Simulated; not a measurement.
**Ga2Cu: stress in a strained cell**

Aim: deform Ga2Cu (equal xx and yy strain of +2 %) and compute stress, forces and field gradients with LAPW, PAW and all-electron datasets made for the crystal.

Method: DFT PBEsol, scalar-relativistic.

## 1. The structure to begin with

Symmetry: P4/mmm, No. 123, tetragonal system. Conventional cell: a = 2.830 Å, b = 2.830 Å, c = 5.839 Å, α = 90.00°, β = 90.00°, γ = 90.00°. Ga (site symmetry 4mm) has 1 Ga at 2.39 Å and 4 Cu at 2.64 Å in its first shell of neighbours. Around Cu (site symmetry 4/mmm) lie 8 Ga at 2.64 Å and 4 Cu at 2.83 Å.

Coordinates:

```xyz
3
Lattice="2.8300 0.0000 0.0000 0.0000 2.8300 0.0000 0.0000 0.0000 5.8390" Properties=species:S:1:pos:R:3 pbc="T T T"
Ga    1.4150    1.4150    1.7225
Ga    1.4150    1.4150    4.1165
Cu    0.0000    0.0000    0.0000
```

Atoms are numbered in the order of the input: Ga1, Ga2, Cu3.

## 2. After the deformation

Space group P4/mmm before, P4/mmm after.

## 3. Full-potential LAPW

The input, input.yaml:

```yaml
crystal:
  lattice:
    - [2.8866, 0.0, 0.0]
    - [0.0, 2.8866, 0.0]
    - [0.0, 0.0, 5.839]
  atoms:
    - { symbol: Ga, position: [0.5, 0.5, 0.295] }
    - { symbol: Ga, position: [0.5, 0.5, 0.705] }
    - { symbol: Cu, position: [0.0, 0.0, 0.0] }
kpoints:
  mp_grid: { grid: [14, 14, 7] }
  band_path:
    path:
      - [0.0, 0.0, 0.0]
      - [0.0, 0.5, 0.0]
      - [0.5, 0.5, 0.0]
      - [0.0, 0.0, 0.0]
      - [0.0, 0.0, 0.5]
      - [0.0, 0.5, 0.5]
      - [0.5, 0.5, 0.5]
      - [0.0, 0.0, 0.5]
      - [0.0, 0.5, 0.0]
    npoints: 5
scf:
  occupations: { method: fermi_dirac, width: 0.08 }
hamiltonian:
  xc: pbesol
  pseudopotentials: { kind: all_electron, lapw: { basis_error: 0.001 } }
output:
  forces: true
  stress: true
  eigenvalues: true
```

Run with:

```sh
$ dft run input.yaml --threads 1 --pin off --max-ram 4096MiB --backend cpu --events-out ev --progress --plain --runs-dir out
```

The log of the run, shortened:

```text
LAPW: plane waves up to 9.450 Å⁻¹, error target 1.0e-3 eV per atom; small_component_spin mean_spin; Cu in spheres of 1.202 Å, 19 of its electrons in bands, Dirac shells []; Ga in spheres of 1.197 Å, 21 of its electrons in bands, Dirac shells []
[...]
Pseudopotentials: kind: all_electron
Pseudopotential: Ga, LAPW, valence charge 21, Koelling and Harmon's equation, gaussian nucleus
Pseudopotential: Cu, LAPW, valence charge 19, Koelling and Harmon's equation, gaussian nucleus
Functional definition: PBEsol
[...]
Crystal: 3 atoms, lattice volume = 48.653 Å³
Basis set: ecut = 340.2650907104697 eV, 693 PW (Γ), exchange–correlation at level 2
Bands: 37, of which v1, the nominal top of the filled ones, is band 31 counted from 1 (30 counted from 0)
Symmetry: 16 space group operations
Space group: P4/mmm (ITA 123), of the structure as read, at distance tolerance 3.7e-5 Å
k-points: 144 of 1372
[...]
SCF iter   1: F=—  HF=-150719.922407 eV  |F-HF|=—  |Δ(HF+E_count)|=         —  Δρ=6.47e-2  dr2=3.66e0  ethr=6.00e-3  ⟨swp⟩=2.0  Hψ=33194  notcnv=0
[...]
the basis was enlarged: its passes take 58.1 KiB over the memory plan, 1 of 1 planned eigensolver slots
[...]
SCF iter   8: F=-150718.142801 eV  HF=-150718.142801 eV  |F-HF|=6.00e-9  |Δ(HF+E_count)|=   5.78e-8  Δρ=7.20e-6  dr2=1.22e-8  ethr=1.26e-9  ⟨swp⟩=2.0  Hψ=14987  notcnv=0
[...]
NSCF: frozen V_eff on 41 k-points
SCF converged after 8 iterations
Free energy (F): -150718.142801 eV
[...]
E sigma→0 (E₀):  -150718.133222 eV
Entropy (-TS):   -0.019158 eV (-6.386 meV/atom)
Fermi energy:    13.054064 eV
[...]
--- Forces (eV/Å), atoms counted from 1 ---
  atom   1  Ga    -0.00000000     0.00000000    -1.17530946
  atom   2  Ga     0.00000000     0.00000000     1.17530946
  atom   3  Cu     0.00000000     0.00000000     0.00000000
[...]
--- Stress (GPa, compression-positive) ---
       -7.920811       0.000000       0.000000
        0.000000      -7.920811       0.000000
        0.000000       0.000000      -2.677225
  P = ⅓ Tr σ = -6.1729 GPa (-61.729 kbar)
--- Band table (eV; the first three rows and the last of 144) ---
[...]
```

Run time: 1.8 min. Hardware: 1 thread of Arm Neoverse V1, shared host; peak memory 0.86 GiB.

This run gives: pressure -6.17 GPa; no gap; largest force 1.175 eV/Å.

## 4. PAW on the default files

The input, input.yaml:

```yaml
crystal:
  lattice:
    - [2.8866, 0.0, 0.0]
    - [0.0, 2.8866, 0.0]
    - [0.0, 0.0, 5.839]
  atoms:
    - { symbol: Ga, position: [0.5, 0.5, 0.295] }
    - { symbol: Ga, position: [0.5, 0.5, 0.705] }
    - { symbol: Cu, position: [0.0, 0.0, 0.0] }
kpoints:
  mp_grid: { grid: [14, 14, 7] }
scf:
  occupations: { method: fermi_dirac, width: 0.08 }
hamiltonian:
  xc: pbesol
  pseudopotentials: { kind: paw }
output:
  forces: true
  stress: true
  eigenvalues: true
  efg: { contact_densities: true }
  write_density: true
  write_potential: true
  elf: true
  volumetric_format: npy
```

Run with:

```sh
$ dft run input.yaml --threads 1 --pin off --max-ram 4096MiB --backend cpu --events-out ev --progress --plain --runs-dir out
```

The log of the run, shortened:

```text
[...]
Pseudopotentials: kind: paw
Pseudopotential: Ga, paw, valence charge 13, recommended cutoff 420 eV (normal)
Pseudopotential: Cu, paw, valence charge 19, recommended cutoff 420 eV (normal)
[... 1 set-up line as earlier in the session ...]
[...]
Crystal: 3 atoms, lattice volume = 48.653 Å³
Basis set: ecut = 420 eV, 943 PW (Γ), exchange–correlation on 40×40×80 points (8 copies of the dense FFT grid, shifted against one another)
Bands: 27, of which v1, the nominal top of the filled ones, is band 23 counted from 1 (22 counted from 0)
[... 2 set-up lines as earlier in the session ...]
k-points: 144 of 1372
[...]
SCF iter   1: F=—  HF=-14075.337472 eV  |F-HF|=—  |Δ(HF+E_count)|=         —  Δρ=1.19e-2  dr2=4.43e-2  ethr=1.77e-3  ⟨swp⟩=5.3  Hψ=14202  notcnv=0
[...]
  atom   2  Ga     0.00000000     0.00000000     1.17749661
  atom   3  Cu    -0.00000000     0.00000000     0.00000000
[...]
--- Stress (GPa, compression-positive) ---
       -7.957846       0.000000       0.000000
        0.000000      -7.957846       0.000000
        0.000000       0.000000      -2.706524
  P = ⅓ Tr σ = -6.2074 GPa (-62.074 kbar)
--- PAW observables at the nuclei: V_zz in 10²¹ V/m², potentials from the cell's mean, atoms counted from 1 ---
  atom   1  Ga V_zz =    -6.202736   η = 0.0000   by run symmetry: allowed
            electrostatic potential = -4134.300893 V   contact ρ = 187058.630720 e/Å³
  atom   2  Ga V_zz =    -6.202736   η = 0.0000   by run symmetry: allowed
            electrostatic potential = -4134.300893 V   contact ρ = 187058.630720 e/Å³
  atom   3  Cu V_zz =    +0.153512   η = 0.0000   by run symmetry: allowed
            electrostatic potential = -3757.428046 V   contact ρ = 147252.668545 e/Å³
--- Band table (eV; the first three rows and the last of 144) ---
[... band rows left out ...]
[...]
```

It took 17 s on 1 thread of Arm Neoverse V1, shared host; peak memory 0.47 GiB.

Read from it: pressure -6.21 GPa; no gap; largest force 1.177 eV/Å; Vzz Ga1 -6.20 (η = 0.00), Cu3 0.15 (η = 0.00) (10²¹ V/m²).

Density in a lattice plane of the grid's cell (edges 2.89 and 5.84 Å, at 0.500 of the third edge), which holds Ga.

Values in e/Å³, 12 rows by 6 columns:
```
 0.18  0.18  0.18  0.19  0.18  0.18
 0.19  0.24  0.47  0.73  0.47  0.24
 0.19  0.36  2.81 21.06  2.81  0.36
 0.16  0.36  3.16 24.47  3.16  0.36
 0.12  0.21  0.60  1.20  0.60  0.21
 0.10  0.16  0.32  0.43  0.32  0.16
 0.12  0.21  0.60  1.20  0.60  0.21
 0.16  0.36  3.16 24.47  3.16  0.36
 0.19  0.36  2.81 21.06  2.81  0.36
 0.19  0.24  0.47  0.73  0.47  0.24
 0.18  0.18  0.18  0.19  0.18  0.18
 0.19  0.17  0.14  0.15  0.14  0.17
```
Columns run along the first of these edges and rows up along the second, over one cell in 6 and 12 even steps from the bottom left corner. Atoms in the plane (fractional): Ga at (0.50, 0.29), Ga at (0.50, 0.70).

ELF in the same plane.

Values, 12 rows by 6 columns:
```
0.28 0.30 0.29 0.26 0.29 0.30
0.41 0.36 0.26 0.24 0.26 0.36
0.42 0.29 0.13 0.05 0.13 0.29
0.34 0.28 0.12 0.03 0.12 0.28
0.24 0.33 0.33 0.27 0.33 0.33
0.19 0.41 0.60 0.60 0.60 0.41
0.24 0.33 0.33 0.27 0.33 0.33
0.34 0.28 0.12 0.03 0.12 0.28
0.42 0.29 0.13 0.05 0.13 0.29
0.41 0.36 0.26 0.24 0.26 0.36
0.28 0.30 0.29 0.26 0.29 0.30
0.22 0.23 0.22 0.20 0.22 0.23
```
Columns run along the first of these edges and rows up along the second, over one cell in 6 and 12 even steps from the bottom left corner. Atoms in the plane (fractional): Ga at (0.50, 0.29), Ga at (0.50, 0.70).

Both are smooth fields of the valence electrons: close to the nuclei they are not physical.


## 5. All-electron PAW on datasets made for the crystal

Edit input.yaml of step 4 so:

```diff
@@ -15,3 +15,3 @@
   xc: pbesol
-  pseudopotentials: { kind: paw }
+  pseudopotentials: { kind: all_electron, datasets: crystal }
 output:
@@ -21,5 +21 @@
   efg: { contact_densities: true }
-  write_density: true
-  write_potential: true
-  elf: true
-  volumetric_format: npy
```

Run with:

```sh
$ dft run input.yaml --threads 1 --pin off --max-ram 4096MiB --backend cpu --events-out ev --progress --plain --runs-dir out
```

The log of the run, shortened:

```text
[...]
band count auto-derived: 24 (N_el = 37.0; filled up to band 19; 23 by the electrons, moments and atoms)
[...]
[... 1 set-up line as earlier in the session ...]
Pseudopotential: Ga, paw, valence charge 13, recommended cutoff 320 eV (normal), Koelling and Harmon's equation, gaussian nucleus
Pseudopotential: Cu, paw, valence charge 11, recommended cutoff 320 eV (normal), Koelling and Harmon's equation, gaussian nucleus
[... 1 set-up line as earlier in the session ...]
[...]
Crystal: 3 atoms, lattice volume = 48.653 Å³
Basis set: ecut = 320 eV, 633 PW (Γ), exchange–correlation on 36×36×72 points (8 copies of the dense FFT grid, shifted against one another)
Bands: 24, of which v1, the nominal top of the filled ones, is band 19 counted from 1 (18 counted from 0)
[... 2 set-up lines as earlier in the session ...]
k-points: 144 of 1372
[...]
  atom   2  Ga    -0.00000000     0.00000000     1.17552940
  atom   3  Cu    -0.00000000    -0.00000000     0.00000000
[...]
--- Stress (GPa, compression-positive) ---
       -7.923268       0.000000       0.000000
        0.000000      -7.923268       0.000000
        0.000000       0.000000      -2.676553
  P = ⅓ Tr σ = -6.1744 GPa (-61.744 kbar)
--- PAW observables at the nuclei: V_zz in 10²¹ V/m², potentials from the cell's mean, atoms counted from 1 ---
  atom   1  Ga V_zz =    -6.218798   η = 0.0000   by run symmetry: allowed
            electrostatic potential = -4132.672335 V   contact ρ = 187126.640475 e/Å³
  atom   2  Ga V_zz =    -6.218798   η = 0.0000   by run symmetry: allowed
            electrostatic potential = -4132.672335 V   contact ρ = 187126.640475 e/Å³
  atom   3  Cu V_zz =    +0.168775   η = 0.0000   by run symmetry: allowed
            electrostatic potential = -3755.948894 V   contact ρ = 147323.047793 e/Å³
--- Band table (eV; the first three rows and the last of 144) ---
[... band rows left out ...]
[...]
```

Wall time 49 s (1 thread of Arm Neoverse V1, shared host); peak memory 0.85 GiB.

Result: pressure -6.17 GPa; no gap; largest force 1.176 eV/Å; Vzz Ga1 -6.22 (η = 0.00), Cu3 0.17 (η = 0.00) (10²¹ V/m²).

## 6. Side by side

Stress (GPa, compression positive):

```tsv
method	xx	yy	zz	yz	xz	xy
LAPW	-7.92	-7.92	-2.68	0.00	0.00	0.00
PAW	-7.96	-7.96	-2.71	0.00	0.00	0.00
crystal datasets	-7.92	-7.92	-2.68	0.00	0.00	0.00
```

Forces (eV/Å):

```tsv
atom	LAPW x	LAPW y	LAPW z	PAW x	PAW y	PAW z	crystal datasets x	crystal datasets y	crystal datasets z
Ga1	0.000	0.000	-1.175	0.000	0.000	-1.177	0.000	0.000	-1.176
Ga2	0.000	0.000	1.175	0.000	0.000	1.177	0.000	0.000	1.176
Cu3	0.000	0.000	0.000	0.000	0.000	0.000	0.000	0.000	0.000
```

```
          method  pressure (GPa)  largest force (eV/Å)  Vzz Ga1 (10²¹ V/m²)  Vzz Cu3 (10²¹ V/m²)  SCF cycles, by the record's count
            LAPW           -6.17                 1.175                    –                    –                                  8
             PAW           -6.21                 1.177                -6.20                 0.15                                  8
crystal datasets           -6.17                 1.176                -6.22                 0.17                                 12
```

## 7. Results

| quantity | value |
| --- | --- |
| pressure | LAPW -6.17, PAW -6.21, crystal datasets -6.17 GPa |
| largest shear or deviatoric stress (LAPW) | 3.50 GPa |

What this shows: The largest part of the stress beyond the pressure is 3.50 GPa in size, in the zz component; the atoms are carried along and not relaxed. No run of the undeformed cell stands beside it, so pressure and stress hold what the given cell had before the change, as far as its symmetry allows. PAW: stress within 0.04 GPa of LAPW, forces within 3 meV/Å. Crystal datasets: stress within 0.01 GPa of LAPW, forces within 1 meV/Å.
